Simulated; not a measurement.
## RuW: relaxation of cell and atoms with PBEsol

RuW:

```
CELL_PARAMETERS angstrom
2.76681 0.00000 0.00000
-1.38340 2.39613 0.00000
0.00000 0.00000 4.46224
ATOMIC_POSITIONS crystal
W 0.66667 0.33333 0.00000
Ru 0.00000 0.00000 0.50000
```

The cell comes from a database or a generator and needn't be the stable form of this composition.

```json
{
  "Program": "unnamed code",
  "Task": "relaxation of cell and atoms",
  "Functional": "PBEsol",
  "Potentials or basis": "built-in PAW",
  "Cutoff": "420 eV (not typed: the program's choice for these potentials)",
  "k mesh": "11 × 11 × 6",
  "Occupations": "fermi-dirac, width 0.05 eV",
  "Spin": "no spin polarisation",
  "Target pressure": "10 GPa",
  "Target pressure (GPa)": "10"
}
```

| Quantity | Value |
| --- | --- |
| Relaxed volume | 14.12 Å³/atom |
| Relaxed cell | a = 2.733 Å, b = 2.733 Å, c = 4.365 Å, α = 90.00°, β = 90.00°, γ = 120.00° |
| Space group after relaxing (to 0.05 Å) | P-6m2 (No. 187) |
| Energy change on relaxing (the enthalpy is what falls) | +6.6 meV/atom |
| Ionic steps | 5 |
| Pressure after relaxing | 10.0 GPa |
| Band gap on the k mesh | none (metal or under the smearing width) |

The path:
```csv
step,energy change (eV),largest force (eV/Å),volume (Å³)
1,0.0000,0.0000,29.58
2,0.0042,0.0000,28.40
3,0.0138,0.0000,28.23
4,0.0128,0.0000,28.24
5,0.0133,0.0000,28.24
```

Final structure:
```cif
data_structure
_symmetry_space_group_name_H-M 'P 1'
_symmetry_Int_Tables_number 1
_cell_length_a 2.7332
_cell_length_b 2.7332
_cell_length_c 4.3653
_cell_angle_alpha 90.000
_cell_angle_beta 90.000
_cell_angle_gamma 120.000
_cell_volume 28.24
loop_
_atom_site_label
_atom_site_type_symbol
_atom_site_fract_x
_atom_site_fract_y
_atom_site_fract_z
_atom_site_occupancy
W1 W 0.66667 0.33333 0.00000 1
Ru1 Ru 0.00000 0.00000 0.50000 1
```

Levels at points of the mesh, in eV from the Fermi level:
```
            k point  band 11  band 12  band 13  band 14  band 15  band 16  band 17  band 18  band 19
 (0.00, 0.00, 0.00)    -1.96    -1.96    -1.39    -0.40    -0.40    -0.10    -0.10     1.43     3.94
(0.00, 0.00, -0.50)    -2.44    -2.18    -2.18    -1.50    -1.38    -1.38     1.64     1.64     3.83
```

Run time: 9.5 s on 2 threads of AMD EPYC 7R43 64-Core Processor (Zen 3), on a shared host, peak memory 0.41 GiB.

Caveat: the plane-wave basis is chosen anew once the cell has moved, so the energies of steps on either side of that aren't comparable; the PAW data sets come from PBE, with cores solved anew for the run's functional, which leaves a small shift of forces and pressure. The run has no spin-orbit coupling, so splittings on W are missing.
